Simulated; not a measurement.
**GaLi (singlet): one geometry, many settings at distance Ga1–Li2 = 3.135 Å**

Aim: run GaLi (singlet) at one geometry under a spread of methods and options, and see what each costs and gives.

The runs use an electronic-structure code, Gaussian basis; the settings change from run to run.

42 further runs of the same task are left out: 18 for a known fault of the program, 2 for a mislabelled method, 15 that didn't finish, 7 set aside as unsound or not needed.

## 1. The geometry

The geometry derives from a PBE0/def2-TZVP stationary point (not a proven minimum). One bond is set to the value named and the two fragments are kept rigid. No spin-orbit coupling is included. The filled d shell of Ga may be among the frozen orbitals whatever the setting's name suggests; the logs give the count.

2 atoms, charge 0, spin multiplicity 1.

Atoms are counted from 1 here; the program's logs count them from 0.

No contacts short enough for the rule that draws bonds.

## 2. CISDT/aug-cc-pVDZ

File in.yaml:

```yaml
crystal:
  periodic: [false, false, false]
  atoms:
    - {symbol: Ga, position_ang: [0.000000, 0.000000, 0.000000]}
    - {symbol: Li, position_ang: [0.000000, 0.000000, 3.135000]}
basis:
  gaussian: {orbitals: aug-cc-pVDZ}
correlation: {active_space: {ras: {orbitals: [2, 0, 42], electrons: 4, max_holes: 3, max_particles: 3}, fixed_orbitals: true}}
scf: {lower_state_search: full}
output: {forces: true}
```

The run is started by

```console
$ dft run in.yaml --threads 1 --pin off --events-out ev --progress --plain --max-ram 2393MiB
```

Standard output:

```text
Functional definition: HF
  name "HF"
  cite "Fock, Z. Phys. 61, 126 (1930) doi:10.1007/BF01340294"
  parent pbe
  exchange = exact_x
  correlation = 0
609 factors; integrals over basis functions are off by at most 3.9e-4 eV
mean field evaluation 1: about -52534.3970 eV, gradient 4.7e0 eV
mean field evaluation 2: about -52534.4043 eV, gradient 4.7e0 eV
mean field evaluation 4: about -52534.9759 eV, gradient 1.0e0 eV
mean field evaluation 8: about -52534.9963 eV, gradient 2.9e-1 eV
mean field evaluation 16: about -52529.1722 eV, gradient 1.2e1 eV
mean field evaluation 32: about -52534.9800 eV, gradient 8.8e-1 eV
mean field -52534.99858881 eV, -1930.6255886378 hartree, gradient 2.6e-6 eV, S^2 0.000000; 3 other end points of the search recorded, 0 dependent functions left out
reference -52534.99858881 eV, -1930.6255886378 hartree; 17, 17 occupied and 42, 42 virtual orbitals, 609 factors
state -52536.98669162 eV, -1930.6986500684 hartree
the calculation of the forces begins
Total energy: -52536.98669162 eV, -1930.6986500684 hartree
Atom 0 at     0.000000     0.000000     0.000000 Å, force     0.000000    -0.000000     0.318895 eV/Å
Atom 1 at     0.000000     0.000000     3.135000 Å, force    -0.000000     0.000000    -0.318895 eV/Å
Dipole moment:    -0.000000    -0.000000     0.373204 e Å
```

Run time: 2.8 s. Hardware: 1 thread of Arm Neoverse V2, shared host.

From the report: 41,011 determinants.

## 3. CCSD on RHF/def2-SVPD

File in.yaml:

```yaml
crystal:
  periodic: [false, false, false]
  atoms:
    - {symbol: Ga, position_ang: [0.000000, 0.000000, 0.000000]}
    - {symbol: Li, position_ang: [0.000000, 0.000000, 3.135000]}
basis:
  gaussian: {orbitals: def2-SVPD}
magnetization: {spin_polarized: false}
correlation: {method: ccsd, electrons: all}
scf: {lower_state_search: light}
output: {forces: true}
```

Launched as before.

Standard output (excerpt; [...] marks lines left out):

```text
Functional definition: HF
  name "HF"
  cite "Fock, Z. Phys. 61, 126 (1930) doi:10.1007/BF01340294"
  parent pbe
[...]
528 factors; integrals over basis functions are off by at most 2.3e-4 eV
[...]
mean field -52528.88692198 eV, -1930.4009890245 hartree, gradient 2.8e-6 eV, S^2 0.000000; 8 other end points of the search recorded, 0 dependent functions left out; unrestricted orbitals would lower it
determinant -52528.88692198 eV, -1930.4009890245 hartree, with singles and doubles -52535.32144566 eV, -1930.6374534083 hartree
determinant -52526.91554106 eV, -1930.3285421118 hartree, with singles and doubles -52533.29491759 eV, -1930.5629798754 hartree
determinant -52513.91038856 eV, -1929.8506115728 hartree, with no singles and doubles
determinant -52528.88692198 eV, -1930.4009890245 hartree, with singles and doubles -52535.32025462 eV, -1930.6374096381 hartree
determinant -52526.91554106 eV, -1930.3285421118 hartree, with singles and doubles -52533.30443704 eV, -1930.5633297085 hartree
reference -52528.88692198 eV, -1930.4009890245 hartree; 17, 17 occupied and 33, 33 virtual orbitals, 528 factors
second order -6.41855664 eV of doubles, -0.00000000 eV of singles
cycle   1  -6.43161239 eV  change    1.7e-3 eV  update   2.3e-3
[...]
cycle  12  -6.43203795 eV  change    7.2e-7 eV  update   3.7e-7
[...]
Total energy: -52535.31895994 eV, -1930.6373620596 hartree
Atom 0 at     0.000000     0.000000     0.000000 Å, force     0.000000    -0.000000     0.278671 eV/Å
Atom 1 at     0.000000     0.000000     3.135000 Å, force    -0.000000     0.000000    -0.278671 eV/Å
Dipole moment:    -0.000000     0.000000     0.387612 e Å
```

Wall time 7.5 s (1 thread of Arm Neoverse V2, shared host).

From the report: correlation -6.4320 eV; T1 0.012; largest double amplitude 0.14.

## 4. CCSDT(Q)/B on UHF/def2-SVP

File in.yaml:

```yaml
crystal:
  periodic: [false, false, false]
  atoms:
    - {symbol: Ga, position_ang: [0.000000, 0.000000, 0.000000]}
    - {symbol: Li, position_ang: [0.000000, 0.000000, 3.135000]}
basis:
  gaussian: {orbitals: def2-SVP}
magnetization: {spin_polarized: true, initial_magnetization: 0}
correlation: {method: ccsdt_q_b, electrons: outside_noble_gas}
accuracy: high
output: {forces: true}
```

Same command.

Standard output (excerpt; [...] marks lines left out):

```text
Functional definition: HF
  name "HF"
  cite "Fock, Z. Phys. 61, 126 (1930) doi:10.1007/BF01340294"
  parent pbe
[...]
713 factors; integrals over basis functions are off by at most 4.6e-9 eV
[...]
mean field -52529.07051354 eV, -1930.4077358898 hartree, gradient 9.4e-8 eV, S^2 0.717813; 28 other end points of the search recorded, 0 dependent functions left out
determinant -52529.07051354 eV, -1930.4077358898 hartree, with singles and doubles -52530.66037288 eV, -1930.4661621430 hartree
determinant -52529.06601575 eV, -1930.4075705991 hartree, with singles and doubles -52530.67524378 eV, -1930.4667086384 hartree
determinant -52528.83326940 eV, -1930.3990173286 hartree, with singles and doubles -52530.21851485 eV, -1930.4499241598 hartree
determinant -52527.68837534 eV, -1930.3569432477 hartree, with singles and doubles -52529.47485888 eV, -1930.4225953069 hartree
[...]
determinant -52528.85724417 eV, -1930.3998983851 hartree, with singles and doubles -52530.74699888 eV, -1930.4693455895 hartree
15 core orbitals not correlated: weight in the atoms' cores, before any rotation towards them, 1.000 or more for the frozen orbitals, at most 0.000 for the correlated occupied ones
reference -52529.07051354 eV, -1930.4077358898 hartree; 2, 2 occupied and 24, 24 virtual orbitals, 713 factors
second order -0.98049019 eV of doubles, -0.00000000 eV of singles
cycle   1  -1.26592867 eV  change   -2.9e-1 eV  update   7.7e-2
[...]
cycle  52  -1.73263973 eV  change   3.6e-10 eV  update  5.0e-10
perturbative correction -0.00580228 eV, -0.0002132298 hartree
[...]
Total energy: -52530.80895555 eV, -1930.4716224552 hartree
Atom 0 at     0.000000     0.000000     0.000000 Å, force    -0.000000    -0.000000     0.259048 eV/Å
Atom 1 at     0.000000     0.000000     3.135000 Å, force     0.000000     0.000000    -0.259048 eV/Å
Dipole moment:     0.001646    -0.000000     0.267332 e Å
```

Run time: 30 s. Hardware: 1 thread of Arm Neoverse V2, shared host.

From the report: ⟨S²⟩ of the determinant 0.718 (pure singlet: 0.00); correlation -1.7384 eV; T1 0.205; largest double amplitude 0.20. The determinant is far from a pure spin state, so its energy mixes those of several spin states (harmless only where they are near-degenerate, as at dissociation).

## 5. HF/def2-SVPD

File in.yaml:

```yaml
crystal:
  periodic: [false, false, false]
  atoms:
    - {symbol: Ga, position_ang: [0.000000, 0.000000, 0.000000]}
    - {symbol: Li, position_ang: [0.000000, 0.000000, 3.135000]}
basis:
  gaussian: {orbitals: def2-SVPD}
magnetization: {spin_polarized: true, initial_magnetization: 0}
hamiltonian: {xc: hf}
output: {orbitals: {seedname: orbitals}}
```

The command is unchanged.

Standard output (excerpt; [...] marks lines left out):

```text
Functional definition: HF
  name "HF"
  cite "Fock, Z. Phys. 61, 126 (1930) doi:10.1007/BF01340294"
  parent pbe
[...]
528 factors; integrals over basis functions are off by at most 2.3e-4 eV
[...]
mean field -52529.10767005 eV, -1930.4091013663 hartree, gradient 9.5e-6 eV, S^2 0.759172; 12 other end points of the search recorded, 0 dependent functions left out
reference -52529.10767005 eV, -1930.4091013663 hartree; 17, 17 occupied and 33, 33 virtual orbitals, 528 factors
Total energy: -52529.10767005 eV, -1930.4091013663 hartree
```

Wall time 3.9 s (1 thread of Arm Neoverse V2, shared host).

From the report: ⟨S²⟩ of the determinant 0.759 (pure singlet: 0.00). The determinant is far from a pure spin state, so its energy mixes those of several spin states (harmless only where they are near-degenerate, as at dissociation).

## 6. BCCD(T) on RHF/def2-TZVP

File in.yaml:

```yaml
crystal:
  periodic: [false, false, false]
  atoms:
    - {symbol: Ga, position_ang: [0.000000, 0.000000, 0.000000]}
    - {symbol: Li, position_ang: [0.000000, 0.000000, 3.135000]}
basis:
  gaussian: {orbitals: def2-TZVP}
magnetization: {spin_polarized: false}
correlation: {method: bccd_t, electrons: outside_noble_gas, diis_vectors: 1}
accuracy: high
scf: {lower_state_search: full}
```

The command is unchanged.

Standard output (excerpt; [...] marks lines left out):

```text
Functional definition: HF
  name "HF"
  cite "Fock, Z. Phys. 61, 126 (1930) doi:10.1007/BF01340294"
  parent pbe
[...]
825 factors; integrals over basis functions are off by at most 4.7e-9 eV
[...]
mean field -52535.84547504 eV, -1930.6567111328 hartree, gradient 1.1e-8 eV, S^2 0.000000; 1 other end points of the search recorded, 0 dependent functions left out; unrestricted orbitals would lower it
determinant -52535.84547504 eV, -1930.6567111328 hartree, with singles and doubles -52537.92691955 eV, -1930.7332028077 hartree
determinant -52533.69111889 eV, -1930.5775400043 hartree, with singles and doubles -52535.76404017 eV, -1930.6537184562 hartree
15 core orbitals not correlated: weight in the atoms' cores, before any rotation towards them, 1.000 or more for the frozen orbitals, at most 0.000 for the correlated occupied ones
reference -52535.84547504 eV, -1930.6567111328 hartree; 2, 2 occupied and 45, 45 virtual orbitals, 825 factors
second order -1.49455794 eV of doubles, -0.00000000 eV of singles
cycle   1  -2.02246422 eV  change   -3.4e-2 eV  update   2.8e-2
[...]
cycle  47  -2.03730987 eV  change  -3.3e-11 eV  update  4.1e-10
perturbative correction -0.06739390 eV, -0.0024766802 hartree
Total energy: -52537.95017882 eV, -1930.7340575699 hartree
```

Wall time 2 s (1 thread of Arm Neoverse V2, shared host).

From the report: correlation -2.1047 eV; largest double amplitude 0.17.

## 7. CISD/aug-cc-pVDZ

File in.yaml:

```yaml
crystal:
  periodic: [false, false, false]
  atoms:
    - {symbol: Ga, position_ang: [0.000000, 0.000000, 0.000000]}
    - {symbol: Li, position_ang: [0.000000, 0.000000, 3.135000]}
basis:
  gaussian: {orbitals: aug-cc-pVDZ}
correlation: {active_space: {ras: {orbitals: [8, 0, 42], electrons: 16, max_holes: 2, max_particles: 2}, fixed_orbitals: true}}
scf: {lower_state_search: off}
```

Launched as before.

Standard output:

```text
Functional definition: HF
  name "HF"
  cite "Fock, Z. Phys. 61, 126 (1930) doi:10.1007/BF01340294"
  parent pbe
  exchange = exact_x
  correlation = 0
these checks for a lower state are left out or cut short: stability, starts, cluster_reference, orbital_swaps, neighbouring_geometries, increment
609 factors; integrals over basis functions are off by at most 3.9e-4 eV
mean field evaluation 1: about -52534.3970 eV, gradient 4.7e0 eV
mean field evaluation 2: about -52534.4043 eV, gradient 4.7e0 eV
mean field evaluation 4: about -52534.9759 eV, gradient 1.0e0 eV
mean field evaluation 8: about -52534.9963 eV, gradient 2.9e-1 eV
mean field -52534.99858881 eV, -1930.6255886378 hartree, gradient 2.6e-6 eV, S^2 0.000000; 0 other end points of the search recorded, 0 dependent functions left out
reference -52534.99858881 eV, -1930.6255886378 hartree; 17, 17 occupied and 42, 42 virtual orbitals, 609 factors
state -52537.37493176 eV, -1930.7129176306 hartree
Total energy: -52537.37493176 eV, -1930.7129176306 hartree
Checks for a lower state left out: stability, starts, cluster_reference, orbital_swaps, neighbouring_geometries, increment
```

Run time: 3.1 s. Hardware: 1 thread of Arm Neoverse V2, shared host.

From the report: 42,361 determinants.

## 8. CISD/6-31G*

File in.yaml:

```yaml
crystal:
  periodic: [false, false, false]
  atoms:
    - {symbol: Ga, position_ang: [0.000000, 0.000000, 0.000000]}
    - {symbol: Li, position_ang: [0.000000, 0.000000, 3.135000]}
basis:
  gaussian: {orbitals: "6-31G*"}
hamiltonian: {pseudopotentials: {relativity: scalar}}
correlation: {active_space: {ras: {orbitals: [2, 0, 33], electrons: 4, max_holes: 2, max_particles: 2}, fixed_orbitals: true}}
accuracy: high
```

Launched as before.

Standard output:

```text
Functional definition: HF
  name "HF"
  cite "Fock, Z. Phys. 61, 126 (1930) doi:10.1007/BF01340294"
  parent pbe
  exchange = exact_x
  correlation = 0
819 factors; integrals over basis functions are off by at most 3.5e-9 eV
mean field evaluation 1: about -52942.3792 eV, gradient 6.6e0 eV
mean field evaluation 2: about -52942.3897 eV, gradient 6.7e0 eV
mean field evaluation 4: about -52943.0064 eV, gradient 1.3e0 eV
mean field evaluation 8: about -52943.0209 eV, gradient 1.2e-1 eV
mean field evaluation 16: about -52943.0212 eV, gradient 1.0e-8 eV
mean field evaluation 32: about -52940.9500 eV, gradient 1.0e-8 eV
mean field -52943.02115897 eV, -1945.6201415234 hartree, gradient 1.2e-8 eV, S^2 0.000000; 3 other end points of the search recorded, 0 dependent functions left out
reference -52943.02115897 eV, -1945.6201415234 hartree; 17, 17 occupied and 33, 33 virtual orbitals, 819 factors
state -52944.87663035 eV, -1945.6883288389 hartree
Total energy: -52944.87663035 eV, -1945.6883288389 hartree
Relativity: scalar
```

Run time: 1.4 s. Hardware: 1 thread of Arm Neoverse V2, shared host.

From the report: 1,847 determinants.

## 9. CCSDT on RHF/cc-pVTZ-DK

File in.yaml:

```yaml
crystal:
  periodic: [false, false, false]
  atoms:
    - {symbol: Ga, position_ang: [0.000000, 0.000000, 0.000000]}
    - {symbol: Li, position_ang: [0.000000, 0.000000, 3.135000]}
basis:
  gaussian: {orbitals: cc-pVTZ-DK}
magnetization: {spin_polarized: false}
correlation: {method: ccsdt, electrons: outside_noble_gas}
scf: {lower_state_search: off}
```

Same command.

Standard output (excerpt; [...] marks lines left out):

```text
Functional definition: HF
  name "HF"
  cite "Fock, Z. Phys. 61, 126 (1930) doi:10.1007/BF01340294"
  parent pbe
[...]
812 factors; integrals over basis functions are off by at most 1.4e-7 eV
[...]
mean field -53051.82823316 eV, -1949.6187277478 hartree, gradient 4.3e-6 eV, S^2 0.000000; 0 other end points of the search recorded, 0 dependent functions left out
15 core orbitals not correlated: weight in the atoms' cores, before any rotation towards them, 1.000 or more for the frozen orbitals, at most 0.000 for the correlated occupied ones
reference -53051.82823316 eV, -1949.6187277478 hartree; 2, 2 occupied and 56, 56 virtual orbitals, 812 factors
second order -1.57285711 eV of doubles, -0.00000000 eV of singles
cycle   1  -1.88493385 eV  change   -3.1e-1 eV  update   8.2e-2
[...]
cycle  18  -2.19184247 eV  change   -3.8e-7 eV  update   3.2e-7
Total energy: -53054.02007562 eV, -1949.6992764728 hartree
Relativity: scalar
Checks for a lower state left out: stability, starts, cluster_reference, orbital_swaps, neighbouring_geometries, increment
```

Run time: 3 s. Hardware: 1 thread of Arm Neoverse V2, shared host.

From the report: correlation -2.1918 eV; T1 0.021; largest double amplitude 0.15.

## 10. CCSD on UHF/pcseg-2

File in.yaml:

```yaml
crystal:
  periodic: [false, false, false]
  atoms:
    - {symbol: Ga, position_ang: [0.000000, 0.000000, 0.000000]}
    - {symbol: Li, position_ang: [0.000000, 0.000000, 3.135000]}
basis:
  gaussian: {orbitals: pcseg-2, fitting: {mean_field: def2-universal-jkfit}}
magnetization: {spin_polarized: true, initial_magnetization: 0}
correlation: {method: ccsd, electrons: valence}
accuracy: high
```

The command is unchanged.

Standard output (excerpt; [...] marks lines left out):

```text
Functional definition: HF
  name "HF"
  cite "Fock, Z. Phys. 61, 126 (1930) doi:10.1007/BF01340294"
  parent pbe
[...]
317 factors; integrals over basis functions are off by at most 3.3e-1 eV
[...]
mean field -52536.26866278 eV, -1930.6722629954 hartree, gradient 2.8e-8 eV, S^2 0.733629; 30 other end points of the search recorded, 0 dependent functions left out
determinant -52536.26866278 eV, -1930.6722629954 hartree, with singles and doubles -52540.19946421 eV, -1930.8167172834 hartree
determinant -52536.26355613 eV, -1930.6720753293 hartree, with singles and doubles -52540.21123634 eV, -1930.8171499012 hartree
determinant -52536.22963425 eV, -1930.6708287232 hartree, with singles and doubles -52540.20170442 eV, -1930.8167996096 hartree
determinant -52536.04190614 eV, -1930.6639298424 hartree, with singles and doubles -52539.78709757 eV, -1930.8015630887 hartree
[...]
determinant -52536.26355613 eV, -1930.6720753293 hartree, with singles and doubles -52540.25150993 eV, -1930.8186299283 hartree
determinant -52536.22963425 eV, -1930.6708287232 hartree, with singles and doubles -52540.25956808 eV, -1930.8189260600 hartree
determinant -52536.04190614 eV, -1930.6639298424 hartree, with singles and doubles -52539.79445227 eV, -1930.8018333690 hartree
determinant -52536.04400399 eV, -1930.6640069369 hartree, with singles and doubles -52540.27973543 eV, -1930.8196671965 hartree
9 core orbitals not correlated: weight in the atoms' cores, before any rotation towards them, 1.000 or more for the frozen orbitals, at most 0.000 for the correlated occupied ones
reference -52536.26866278 eV, -1930.6722629954 hartree; 8, 8 occupied and 41, 41 virtual orbitals, 317 factors
second order -3.31260028 eV of doubles, -0.00000000 eV of singles
cycle   1  -3.98350465 eV  change   -2.3e-6 eV  update   5.2e-6
[...]
cycle  23  -3.98351691 eV  change   -1.3e-9 eV  update   1.5e-9
Total energy: -52540.25217970 eV, -1930.8186545419 hartree
```

Wall time 28 s (1 thread of Arm Neoverse V2, shared host).

From the report: ⟨S²⟩ of the determinant 0.734 (pure singlet: 0.00); correlation -3.9835 eV; T1 0.091; largest double amplitude 0.12. The determinant is far from a pure spin state, so its energy mixes those of several spin states (harmless only where they are near-degenerate, as at dissociation).

## 11. The runs in one table

| level | correlated | functions | energy (eV) | time |
| --- | --- | --- | --- | --- |
| CISDT/aug-cc-pVDZ | outside noble gas | 59 | -52536.9867 | 2.8 s |
| CCSD on RHF/def2-SVPD | all | 50 | -52535.3190 | 7.5 s |
| CCSDT(Q)/B on UHF/def2-SVP | outside noble gas | 41 | -52530.8090 | 30 s |
| HF/def2-SVPD |  | 50 | -52529.1077 | 3.9 s |
| BCCD(T) on RHF/def2-TZVP | outside noble gas | 62 | -52537.9502 | 2 s |
| CISD/aug-cc-pVDZ | valence | 59 | -52537.3749 | 3.1 s |
| CISD/6-31G* (relativity set) | outside noble gas | 50 | -52944.8766 | 1.4 s |
| CCSDT on RHF/cc-pVTZ-DK | outside noble gas | 73 | -53054.0201 | 3 s |
| CCSD on UHF/pcseg-2 | valence | 58 | -52540.2522 | 28 s |

## 12. Outcome

```
quantity                                value
    runs                                    9
quickest  CISD/6-31G* (relativity set), 1.4 s
 slowest     CCSDT(Q)/B on UHF/def2-SVP, 30 s
```

Total energies in different bases, with other cores or another treatment of relativity can't be set against each other. CCSDT(Q)/B on UHF/def2-SVP took 21 times as long as CISD/6-31G* (relativity set); the jobs differ in more than the method.
